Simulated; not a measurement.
# Be2− (doublet): from Hartree-Fock to the top rungs at distance Be1–Be2 = 2.924 Å, aug-cc-pVDZ

Aim: climb from Hartree-Fock through coupled cluster and multireference methods for Be2− (doublet) at one geometry and basis, and see what each rung misses.

Computed with an electronic-structure code, Gaussian basis. Level: aug-cc-pVDZ, core rule «outside noble gas», up to 2 orbitals frozen.

The runs, in order: UHF; CCSD(T) on ROHF; CCSD(T) on UHF; BCCD(T) on ROHF; CISD; CCSDT(Q) on ROHF; CCSDT(Q) on UHF; CASSCF and MRCISD+Q, 3 electrons in 3 orbitals; CASSCF and NEVPT2, 3 electrons in 3 orbitals; CASSCF and MRCISD+Q, 5 electrons in 8 orbitals; CASSCF and MRCISD+Q(relaxed), 5 electrons in 8 orbitals; CASSCF and NEVPT2, 5 electrons in 8 orbitals; Full CI.

10 further runs of the same task are left out: 7 that didn't finish, 3 set aside as unsound or not needed.

### Step 1. The system

The geometry derives from a PBE0/def2-TZVPD stationary point (not a proven minimum). One bond is set to the value named and the two fragments are kept rigid.

2 atoms, charge -1, spin multiplicity 2.

Atoms are counted from 1 here; the program's logs count them from 0.

No contacts short enough for the rule that draws bonds.

In the tables R marks a restricted open-shell determinant and U an unrestricted one; 'pair' is the active space of 3 electrons in 3 orbitals; 'valence' is the active space of 5 electrons in 8 orbitals; energies count from the table's Hartree-Fock row.

### Step 2. UHF

in.yaml

```yaml
crystal:
  periodic: [false, false, false]
  atoms:
    - {symbol: Be, position_ang: [0.000000, 0.000000, 0.000000]}
    - {symbol: Be, position_ang: [0.000000, 0.000000, 2.924000]}
basis:
  gaussian: {orbitals: aug-cc-pVDZ}
total_charge: -1
magnetization: {spin_polarized: true, initial_magnetization: 1}
hamiltonian: {xc: hf}
output: {orbitals: {seedname: orbitals}}
```

Command:

```
dft run in.yaml --threads 1 --pin off --events-out ev --progress --plain --max-ram 2393MiB
```

Log:

```text
Functional definition: HF
  name "HF"
  cite "Fock, Z. Phys. 61, 126 (1930) doi:10.1007/BF01340294"
  parent pbe
  exchange = exact_x
  correlation = 0
380 factors; their error is unknown
mean field evaluation 1: about -791.8474 eV, gradient 4.1e0 eV
mean field evaluation 2: about -792.2797 eV, gradient 9.8e-1 eV
mean field evaluation 4: about -792.3236 eV, gradient 1.2e-1 eV
mean field evaluation 8: about -792.3147 eV, gradient 2.5e-4 eV
mean field evaluation 16: about -792.3147 eV, gradient 8.5e-5 eV
mean field evaluation 32: about -792.9778 eV, gradient 3.7e-1 eV
mean field evaluation 64: about -792.9768 eV, gradient 7.3e-2 eV
mean field evaluation 96: about -792.9396 eV, gradient 2.7e-1 eV
mean field evaluation 128: about -792.6151 eV, gradient 1.7e0 eV
mean field evaluation 160: about -792.9911 eV, gradient 6.4e-2 eV
mean field evaluation 192: about -792.8800 eV, gradient 6.4e-2 eV
mean field evaluation 224: about -791.5130 eV, gradient 2.1e0 eV
mean field evaluation 256: about -792.7546 eV, gradient 5.7e-3 eV
mean field evaluation 288: about -792.3147 eV, gradient 5.8e-6 eV
mean field -792.99319205 eV, -29.1419622978 hartree, gradient 3.6e-6 eV, S^2 1.192330; 8 other end points of the search recorded, 0 dependent functions left out
reference -792.99319205 eV, -29.1419622978 hartree; 5, 4 occupied and 41, 42 virtual orbitals, 380 factors
Total energy: -792.99319205 eV, -29.1419622978 hartree
```

Wall time 0.69 s (1 thread of Arm Neoverse V2, shared host).

From the report: ⟨S²⟩ of the determinant 1.192 (pure doublet: 0.75).

### Step 3. CCSD(T) on ROHF

in.yaml

```yaml
crystal:
  periodic: [false, false, false]
  atoms:
    - {symbol: Be, position_ang: [0.000000, 0.000000, 0.000000]}
    - {symbol: Be, position_ang: [0.000000, 0.000000, 2.924000]}
basis:
  gaussian: {orbitals: aug-cc-pVDZ}
total_charge: -1
magnetization: {spin_polarized: false, initial_magnetization: 1}
correlation: {method: ccsd_t, electrons: outside_noble_gas}
output: {forces: true}
```

Same command.

Log, shortened:

```text
Functional definition: HF
  name "HF"
  cite "Fock, Z. Phys. 61, 126 (1930) doi:10.1007/BF01340294"
  parent pbe
[...]
420 factors; integrals over basis functions are off by at most 8.7e-4 eV
[...]
mean field -792.79030089 eV, -29.1345061853 hartree, gradient 4.9e-7 eV, S^2 0.750000; 26 other end points of the search recorded, 0 dependent functions left out
[...]
determinant -792.79030089 eV, -29.1345061853 hartree, with singles and doubles -795.58092695 eV, -29.2370598015 hartree
determinant -792.68795295 eV, -29.1307449676 hartree, with singles and doubles -795.52183915 eV, -29.2348883648 hartree
determinant -792.31458668 eV, -29.1170240102 hartree, with singles and doubles -794.92175389 eV, -29.2128356383 hartree
determinant -791.99030479 eV, -29.1051068707 hartree, with singles and doubles -794.66047685 eV, -29.2032338840 hartree
[...]
determinant -792.68795295 eV, -29.1307449676 hartree, with singles and doubles -795.49140958 eV, -29.2337700987 hartree
[...]
2 core orbitals not correlated: weight in the atoms' cores, before any rotation towards them, 1.000 or more for the frozen orbitals, at most 0.000 for the correlated occupied ones
reference -792.79030089 eV, -29.1345061853 hartree; 3, 2 occupied and 41, 42 virtual orbitals, 420 factors
second order -1.83259453 eV of doubles, -0.06093706 eV of singles
cycle   1  -2.75969822 eV  change    1.5e-6 eV  update   2.5e-6
[...]
cycle   7  -2.75969655 eV  change   -4.8e-8 eV  update   4.7e-8
perturbative correction -0.10726032 eV, -0.0039417441 hartree
[...]
Total energy: -795.65725776 eV, -29.2398649069 hartree
Atom 0 at     0.000000     0.000000     0.000000 Å, force    -0.000000    -0.000000     0.333217 eV/Å
Atom 1 at     0.000000     0.000000     2.924000 Å, force     0.000000     0.000000    -0.333217 eV/Å
Dipole moment:    -0.000000     0.000000     0.000000 e Å
```

It took 6 s on 1 thread of Arm Neoverse V2, shared host.

From the report: correlation -2.8670 eV; T1 0.037; largest double amplitude 0.09.

### Step 4. CCSD(T) on UHF

Edit in.yaml of step 3 so:

```diff
@@ -8,3 +8,3 @@
 total_charge: -1
-magnetization: {spin_polarized: false, initial_magnetization: 1}
+magnetization: {spin_polarized: true, initial_magnetization: 1}
 correlation: {method: ccsd_t, electrons: outside_noble_gas}
```

Launched as before.

Log, shortened:

```text
Functional definition: HF
  name "HF"
  cite "Fock, Z. Phys. 61, 126 (1930) doi:10.1007/BF01340294"
  parent pbe
[...]
420 factors; integrals over basis functions are off by at most 8.7e-4 eV
[...]
mean field -792.99316956 eV, -29.1419614711 hartree, gradient 1.3e-6 eV, S^2 1.192323; 52 other end points of the search recorded, 0 dependent functions left out
determinant -792.99316956 eV, -29.1419614711 hartree, with singles and doubles -795.55573293 eV, -29.2361339380 hartree
determinant -792.88122015 eV, -29.1378474064 hartree, with singles and doubles -795.43993586 eV, -29.2318784744 hartree
determinant -792.87508318 eV, -29.1376218770 hartree, with singles and doubles -795.46601927 eV, -29.2328370218 hartree
determinant -792.75454553 eV, -29.1331921998 hartree, with singles and doubles -795.50615371 eV, -29.2343119354 hartree
[...]
determinant -792.94262484 eV, -29.1401039870 hartree, with singles and doubles -795.55755573 eV, -29.2362009248 hartree
2 core orbitals not correlated: weight in the atoms' cores, before any rotation towards them, 1.000 or more for the frozen orbitals, at most 0.000 for the correlated occupied ones
reference -792.94262484 eV, -29.1401039870 hartree; 3, 2 occupied and 41, 42 virtual orbitals, 420 factors
second order -1.70535092 eV of doubles, -0.00000000 eV of singles
cycle   1  -2.61492723 eV  change    3.7e-6 eV  update   2.7e-6
[...]
cycle   4  -2.61492330 eV  change   -2.9e-8 eV  update   4.6e-7
perturbative correction -0.09806429 eV, -0.0036037963 hartree
[...]
Total energy: -795.65561243 eV, -29.2398044421 hartree
Atom 0 at     0.000000     0.000000     0.000000 Å, force     0.000000     0.000000     0.333227 eV/Å
Atom 1 at     0.000000     0.000000     2.924000 Å, force    -0.000000    -0.000000    -0.333227 eV/Å
Dipole moment:    -0.000000    -0.000000    -0.000000 e Å
```

Wall time 14 s (1 thread of Arm Neoverse V2, shared host).

From the report: ⟨S²⟩ of the determinant 0.811 (pure doublet: 0.75); correlation -2.7130 eV; T1 0.035; largest double amplitude 0.09.

### Step 5. BCCD(T) on ROHF

in.yaml

```yaml
crystal:
  periodic: [false, false, false]
  atoms:
    - {symbol: Be, position_ang: [0.000000, 0.000000, 0.000000]}
    - {symbol: Be, position_ang: [0.000000, 0.000000, 2.924000]}
basis:
  gaussian: {orbitals: aug-cc-pVDZ}
total_charge: -1
magnetization: {spin_polarized: false, initial_magnetization: 1}
correlation: {method: bccd_t, electrons: outside_noble_gas}
```

Launched as before.

Log, shortened:

```text
Functional definition: HF
  name "HF"
  cite "Fock, Z. Phys. 61, 126 (1930) doi:10.1007/BF01340294"
  parent pbe
[...]
420 factors; integrals over basis functions are off by at most 8.7e-4 eV
[...]
mean field -792.79030089 eV, -29.1345061853 hartree, gradient 4.9e-7 eV, S^2 0.750000; 26 other end points of the search recorded, 0 dependent functions left out
[...]
determinant -792.79030089 eV, -29.1345061853 hartree, with singles and doubles -795.58092695 eV, -29.2370598015 hartree
determinant -792.68795295 eV, -29.1307449676 hartree, with singles and doubles -795.52183915 eV, -29.2348883648 hartree
determinant -792.31458668 eV, -29.1170240102 hartree, with singles and doubles -794.92175389 eV, -29.2128356383 hartree
determinant -791.99030479 eV, -29.1051068707 hartree, with singles and doubles -794.66047685 eV, -29.2032338840 hartree
[...]
determinant -790.22589291 eV, -29.0402659300 hartree, with singles and doubles -793.15921159 eV, -29.1480634032 hartree
determinant -790.03244693 eV, -29.0331569215 hartree, with singles and doubles -793.13610794 eV, -29.1472143599 hartree
determinant -792.79030089 eV, -29.1345061853 hartree, with singles and doubles -795.55000064 eV, -29.2359232803 hartree
determinant -792.68795295 eV, -29.1307449676 hartree, with singles and doubles -795.49140958 eV, -29.2337700987 hartree
[...]
2 core orbitals not correlated: weight in the atoms' cores, before any rotation towards them, 1.000 or more for the frozen orbitals, at most 0.000 for the correlated occupied ones
reference -792.79030089 eV, -29.1345061853 hartree; 3, 2 occupied and 41, 42 virtual orbitals, 420 factors
second order -1.83259453 eV of doubles, -0.06093706 eV of singles
cycle   1  -2.76708730 eV  change   -7.4e-3 eV  update   7.2e-3
[...]
cycle  11  -2.76219570 eV  change    1.0e-6 eV  update   3.5e-6
perturbative correction -0.10366534 eV, -0.0038096310 hartree
Total energy: -795.65616193 eV, -29.2398246360 hartree
```

Wall time 5 s (1 thread of Arm Neoverse V2, shared host).

From the report: correlation -2.8659 eV; largest double amplitude 0.09.

### Step 6. CISD

Edit in.yaml of step 5 so:

```diff
@@ -9,2 +9,2 @@
 magnetization: {spin_polarized: false, initial_magnetization: 1}
-correlation: {method: bccd_t, electrons: outside_noble_gas}
+correlation: {active_space: {ras: {orbitals: [2, 1, 41], electrons: 5, max_holes: 2, max_particles: 2}, fixed_orbitals: true}}
```

Same command.

Log, shortened:

```text
Functional definition: HF
  name "HF"
  cite "Fock, Z. Phys. 61, 126 (1930) doi:10.1007/BF01340294"
  parent pbe
[...]
420 factors; integrals over basis functions are off by at most 8.7e-4 eV
[...]
mean field -792.79030089 eV, -29.1345061853 hartree, gradient 4.9e-7 eV, S^2 0.750000; 23 other end points of the search recorded, 0 dependent functions left out
reference -792.79030089 eV, -29.1345061853 hartree; 5, 4 occupied and 41, 42 virtual orbitals, 420 factors
state -795.36714991 eV, -29.2292036400 hartree
Total energy: -795.36714991 eV, -29.2292036400 hartree
```

It took 1.6 s on 1 thread of Arm Neoverse V2, shared host.

From the report: 2,819 determinants.

### Step 7. CCSDT(Q) on ROHF

Edit in.yaml of step 6 so:

```diff
@@ -9,2 +9,2 @@
 magnetization: {spin_polarized: false, initial_magnetization: 1}
-correlation: {active_space: {ras: {orbitals: [2, 1, 41], electrons: 5, max_holes: 2, max_particles: 2}, fixed_orbitals: true}}
+correlation: {method: ccsdt_q, electrons: outside_noble_gas}
```

Launched as before.

Log, shortened:

```text
Functional definition: HF
  name "HF"
  cite "Fock, Z. Phys. 61, 126 (1930) doi:10.1007/BF01340294"
  parent pbe
[...]
769 factors; integrals over basis functions are off by at most 1.0e-7 eV
[...]
mean field -792.79033417 eV, -29.1345074083 hartree, gradient 2.0e-7 eV, S^2 0.750000; 26 other end points of the search recorded, 0 dependent functions left out
[...]
determinant -792.79033417 eV, -29.1345074083 hartree, with singles and doubles -795.58101633 eV, -29.2370630861 hartree
determinant -792.68796847 eV, -29.1307455379 hartree, with singles and doubles -795.52226603 eV, -29.2349040524 hartree
determinant -792.31459142 eV, -29.1170241845 hartree, with singles and doubles -794.92156405 eV, -29.2128286615 hartree
determinant -791.99031170 eV, -29.1051071247 hartree, with singles and doubles -794.66013895 eV, -29.2032214663 hartree
[...]
determinant -790.22594644 eV, -29.0402678973 hartree, with singles and doubles -793.15929427 eV, -29.1480664416 hartree
determinant -790.03248516 eV, -29.0331583262 hartree, with singles and doubles -793.13619040 eV, -29.1472173900 hartree
determinant -792.79033417 eV, -29.1345074083 hartree, with singles and doubles -795.55009100 eV, -29.2359266012 hartree
determinant -792.68796847 eV, -29.1307455379 hartree, with singles and doubles -795.49150527 eV, -29.2337736153 hartree
2 core orbitals not correlated: weight in the atoms' cores, before any rotation towards them, 1.000 or more for the frozen orbitals, at most 0.000 for the correlated occupied ones
reference -792.79033417 eV, -29.1345074083 hartree; 3, 2 occupied and 41, 42 virtual orbitals, 769 factors
second order -1.83264823 eV of doubles, -0.06093800 eV of singles
cycle   1  -2.39779250 eV  change   -5.0e-1 eV  update   1.1e-1
[...]
cycle  20  -2.90317025 eV  change   -1.7e-7 eV  update   2.9e-7
perturbative correction -0.00626913 eV, -0.0002303863 hartree
Total energy: -795.69977355 eV, -29.2414273333 hartree
```

Wall time 15 s (1 thread of Arm Neoverse V2, shared host).

From the report: correlation -2.9094 eV; T1 0.037; largest double amplitude 0.10.

### Step 8. CCSDT(Q) on UHF

Edit in.yaml of step 7 so:

```diff
@@ -8,3 +8,3 @@
 total_charge: -1
-magnetization: {spin_polarized: false, initial_magnetization: 1}
+magnetization: {spin_polarized: true, initial_magnetization: 1}
 correlation: {method: ccsdt_q, electrons: outside_noble_gas}
```

Launched as before.

Log, shortened:

```text
Functional definition: HF
  name "HF"
  cite "Fock, Z. Phys. 61, 126 (1930) doi:10.1007/BF01340294"
  parent pbe
[...]
769 factors; integrals over basis functions are off by at most 1.0e-7 eV
[...]
mean field -792.99321947 eV, -29.1419633056 hartree, gradient 1.5e-6 eV, S^2 1.192370; 53 other end points of the search recorded, 0 dependent functions left out
determinant -792.99321947 eV, -29.1419633056 hartree, with singles and doubles -795.55594279 eV, -29.2361416502 hartree
determinant -792.88126806 eV, -29.1378491670 hartree, with singles and doubles -795.44010696 eV, -29.2318847620 hartree
determinant -792.87512958 eV, -29.1376235820 hartree, with singles and doubles -795.46618075 eV, -29.2328429563 hartree
determinant -792.75457906 eV, -29.1331934323 hartree, with singles and doubles -795.50629777 eV, -29.2343172294 hartree
[...]
determinant -792.75457906 eV, -29.1331934323 hartree, with singles and doubles -795.48466413 eV, -29.2335222079 hartree
determinant -792.71627099 eV, -29.1317856364 hartree, with singles and doubles -795.49258487 eV, -29.2338132898 hartree
determinant -792.94266075 eV, -29.1401053067 hartree, with singles and doubles -795.55836134 eV, -29.2362305305 hartree
determinant -792.94266075 eV, -29.1401053067 hartree, with singles and doubles -795.55764601 eV, -29.2362042425 hartree
2 core orbitals not correlated: weight in the atoms' cores, before any rotation towards them, 1.000 or more for the frozen orbitals, at most 0.000 for the correlated occupied ones
reference -792.94266075 eV, -29.1401053067 hartree; 3, 2 occupied and 41, 42 virtual orbitals, 769 factors
second order -1.70540048 eV of doubles, -0.00000000 eV of singles
cycle   1  -2.20937869 eV  change   -5.0e-1 eV  update   1.1e-1
[...]
cycle  21  -2.75115027 eV  change    1.3e-7 eV  update   2.7e-7
perturbative correction -0.00615706 eV, -0.0002262677 hartree
Total energy: -795.69996808 eV, -29.2414344821 hartree
```

It took 27 s on 1 thread of Arm Neoverse V2, shared host.

From the report: ⟨S²⟩ of the determinant 0.811 (pure doublet: 0.75); correlation -2.7573 eV; T1 0.040; largest double amplitude 0.10.

### Step 9. CASSCF and MRCISD+Q, 3 electrons in 3 orbitals

in.yaml

```yaml
crystal:
  periodic: [false, false, false]
  atoms:
    - {symbol: Be, position_ang: [0.000000, 0.000000, 0.000000]}
    - {symbol: Be, position_ang: [0.000000, 0.000000, 2.924000]}
basis:
  gaussian: {orbitals: aug-cc-pVDZ}
total_charge: -1
magnetization: {spin_polarized: false, initial_magnetization: 1}
correlation: {method: fic_mrcisd_q, electrons: outside_noble_gas, active_space: {window: {electrons: 3, orbitals: 3}}}
```

Same command.

Log, shortened:

```text
Functional definition: HF
  name "HF"
  cite "Fock, Z. Phys. 61, 126 (1930) doi:10.1007/BF01340294"
  parent pbe
[...]
420 factors; integrals over basis functions are off by at most 8.7e-4 eV
[...]
mean field -792.79030089 eV, -29.1345061853 hartree, gradient 4.9e-7 eV, S^2 0.750000; 23 other end points of the search recorded, 0 dependent functions left out
reference -792.79030089 eV, -29.1345061853 hartree; 5, 4 occupied and 41, 42 virtual orbitals, 420 factors
state -793.21070346 eV, -29.1499556945 hartree
contracted CI cycle   1: correlation 0.00000000 eV, 0.0000000000 hartree, residual 6.69e0 eV
contracted CI cycle   2: correlation -1.98185962 eV, -0.0728319976 hartree, residual 1.84e0 eV
contracted CI cycle   3: correlation -2.15927985 eV, -0.0793520707 hartree, residual 7.73e-1 eV
contracted CI cycle   4: correlation -2.18929009 eV, -0.0804549268 hartree, residual 3.13e-1 eV
contracted CI cycle   5: correlation -2.19423078 eV, -0.0806364940 hartree, residual 1.25e-1 eV
contracted CI cycle   6: correlation -2.19501988 eV, -0.0806654926 hartree, residual 6.05e-2 eV
contracted CI cycle   7: correlation -2.19519355 eV, -0.0806718751 hartree, residual 2.87e-2 eV
contracted CI cycle   8: correlation -2.19523181 eV, -0.0806732809 hartree, residual 1.34e-2 eV
contracted CI cycle   9: correlation -2.19524088 eV, -0.0806736144 hartree, residual 5.77e-3 eV
contracted CI cycle  10: correlation -2.19524276 eV, -0.0806736833 hartree, residual 2.70e-3 eV
contracted CI cycle  11: correlation -2.19524316 eV, -0.0806736980 hartree, residual 1.19e-3 eV
contracted CI cycle  12: correlation -2.19524324 eV, -0.0806737010 hartree, residual 5.40e-4 eV
state -793.21070346 eV, -29.1499556945 hartree; corrected -795.72955690 eV, -29.2425218513 hartree
Total energy: -795.72955690 eV, -29.2425218513 hartree
```

Wall time 2.6 s (1 thread of Arm Neoverse V2, shared host).

From the report: 4 determinants; active occupations 1.90, 1.00, 0.11.

### Step 10. CASSCF and NEVPT2, 3 electrons in 3 orbitals

Edit in.yaml of step 9 so:

```diff
@@ -9,2 +9,2 @@
 magnetization: {spin_polarized: false, initial_magnetization: 1}
-correlation: {method: fic_mrcisd_q, electrons: outside_noble_gas, active_space: {window: {electrons: 3, orbitals: 3}}}
+correlation: {method: sc_nevpt2, electrons: outside_noble_gas, active_space: {window: {electrons: 3, orbitals: 3}}}
```

Same command.

Log, shortened:

```text
Functional definition: HF
  name "HF"
  cite "Fock, Z. Phys. 61, 126 (1930) doi:10.1007/BF01340294"
  parent pbe
[...]
420 factors; integrals over basis functions are off by at most 8.7e-4 eV
[...]
mean field -792.79030089 eV, -29.1345061853 hartree, gradient 4.9e-7 eV, S^2 0.750000; 23 other end points of the search recorded, 0 dependent functions left out
reference -792.79030089 eV, -29.1345061853 hartree; 5, 4 occupied and 41, 42 virtual orbitals, 420 factors
state -793.21070346 eV, -29.1499556945 hartree
state -793.21070346 eV, -29.1499556945 hartree; corrected -794.71799715 eV, -29.2053477159 hartree
Total energy: -794.71799715 eV, -29.2053477159 hartree
```

Run time: 2.4 s. Hardware: 1 thread of Arm Neoverse V2, shared host.

From the report: 4 determinants; active occupations 1.90, 1.00, 0.11.

### Step 11. CASSCF and MRCISD+Q, 5 electrons in 8 orbitals

Edit in.yaml of step 10 so:

```diff
@@ -9,2 +9,2 @@
 magnetization: {spin_polarized: false, initial_magnetization: 1}
-correlation: {method: sc_nevpt2, electrons: outside_noble_gas, active_space: {window: {electrons: 3, orbitals: 3}}}
+correlation: {method: fic_mrcisd_q, electrons: outside_noble_gas, active_space: {window: {electrons: 5, orbitals: 8}, shells: [{species: Be, l: s, shell: 2}, {species: Be, l: p, shell: 2}]}}
```

Same command.

Log, shortened:

```text
Functional definition: HF
  name "HF"
  cite "Fock, Z. Phys. 61, 126 (1930) doi:10.1007/BF01340294"
  parent pbe
[...]
769 factors; integrals over basis functions are off by at most 1.0e-7 eV
[...]
mean field -792.79033417 eV, -29.1345074083 hartree, gradient 2.0e-7 eV, S^2 0.750000; 23 other end points of the search recorded, 0 dependent functions left out
reference -792.79033417 eV, -29.1345074083 hartree; 5, 4 occupied and 41, 42 virtual orbitals, 769 factors
state -794.52560590 eV, -29.1982774680 hartree
contracted CI cycle   1: correlation 0.00000000 eV, 0.0000000000 hartree, residual 4.94e0 eV
contracted CI cycle   2: correlation -1.02655449 eV, -0.0377251819 hartree, residual 1.52e0 eV
contracted CI cycle   3: correlation -1.11569517 eV, -0.0410010414 hartree, residual 4.13e-1 eV
contracted CI cycle   4: correlation -1.12278543 eV, -0.0412616035 hartree, residual 1.57e-1 eV
contracted CI cycle   5: correlation -1.12403740 eV, -0.0413076125 hartree, residual 6.86e-2 eV
contracted CI cycle   6: correlation -1.12426936 eV, -0.0413161370 hartree, residual 3.03e-2 eV
contracted CI cycle   7: correlation -1.12431764 eV, -0.0413179112 hartree, residual 1.38e-2 eV
contracted CI cycle   8: correlation -1.12432852 eV, -0.0413183112 hartree, residual 6.66e-3 eV
contracted CI cycle   9: correlation -1.12433064 eV, -0.0413183891 hartree, residual 2.64e-3 eV
contracted CI cycle  10: correlation -1.12433093 eV, -0.0413183996 hartree, residual 9.69e-4 eV
contracted CI cycle  11: correlation -1.12433097 eV, -0.0413184010 hartree, residual 3.52e-4 eV
state -794.52560590 eV, -29.1982774680 hartree; corrected -795.73134944 eV, -29.2425877257 hartree
Total energy: -795.73134944 eV, -29.2425877257 hartree
Checks for a lower state left out: starts, orbital_swaps
```

Wall time 2.6 s (1 thread of Arm Neoverse V2, shared host).

From the report: 192 determinants; active occupations 1.88, 1.82, 0.99, 0.08, 0.08, 0.06, 0.06, 0.03.

[end of part 1 of 2]
